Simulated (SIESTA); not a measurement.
The system is In3Cu.

```
In Cu
1.0
     4.48277    0.00000    0.00000
     0.00000    4.48277    0.00000
     0.00000    0.00000    4.48277
In Cu
3 1
Direct
  0.50000 0.50000 0.00000
  0.50000 0.00000 0.50000
  0.00000 0.50000 0.50000
  0.00000 0.00000 0.00000
```

The cell comes from a database or a generator and needn't be the stable form of this composition.

- Program: SIESTA 5.4.2
- Task: single point
- Functional: PBEsol
- Potentials or basis: PseudoDojo 0.4 standard (PBEsol files)
- Basis: DZP (energy shift 0.003 Ry; two zetas on semicore shells)
- Grid cutoff: 800 Ry
- Energy shift: 0.003 Ry
- k mesh: 6 × 6 × 6
- Occupations: fermi-dirac, width 0.05 eV
- Spin: no spin polarisation

On this cell: pressure -2.4 GPa; largest force zero by symmetry; band gap on the k mesh none (metal or under the smearing width).

The same run follows on a disturbed copy (atoms moved at random, drawn with an rms of 0.05 Å):

```
CELL_PARAMETERS angstrom
4.48277 0.00000 0.00000
0.00000 4.48277 0.00000
0.00000 0.00000 4.48277
ATOMIC_POSITIONS crystal
In 0.50347 0.48886 0.00105
In 0.49706 0.99786 0.49516
In 0.00625 0.50051 0.50322
Cu 0.99875 0.99593 0.00185
```

What changes?

The energy (extrapolated to zero smearing) moves by +0.8 meV/atom; pressure -2.4 GPa; largest force 0.113 eV/Å; band gap on the k mesh none (metal or under the smearing width).

Forces on the atoms (eV/Å):
```
In   0.052  0.056 -0.039
In   0.074 -0.065  0.035
In  -0.112  0.014  0.007
Cu  -0.013 -0.005 -0.004
```

Caveats: short orbitals over semicore shells can move pressures by several GPa; the basis of atomic orbitals isn't converged, which shifts pressures, moduli and gaps.

Time and hardware: of two timed runs behind this (PBEsol single point; inputs of 4 atoms), the shorter needed 3.6 min of wall time and the longer 3.7 min, on one thread of Intel Xeon 6975P-C (Granite Rapids). Launch command: `siesta < In3Cu.fdf > In3Cu.out 2>&1`. The hosts were shared with other jobs.
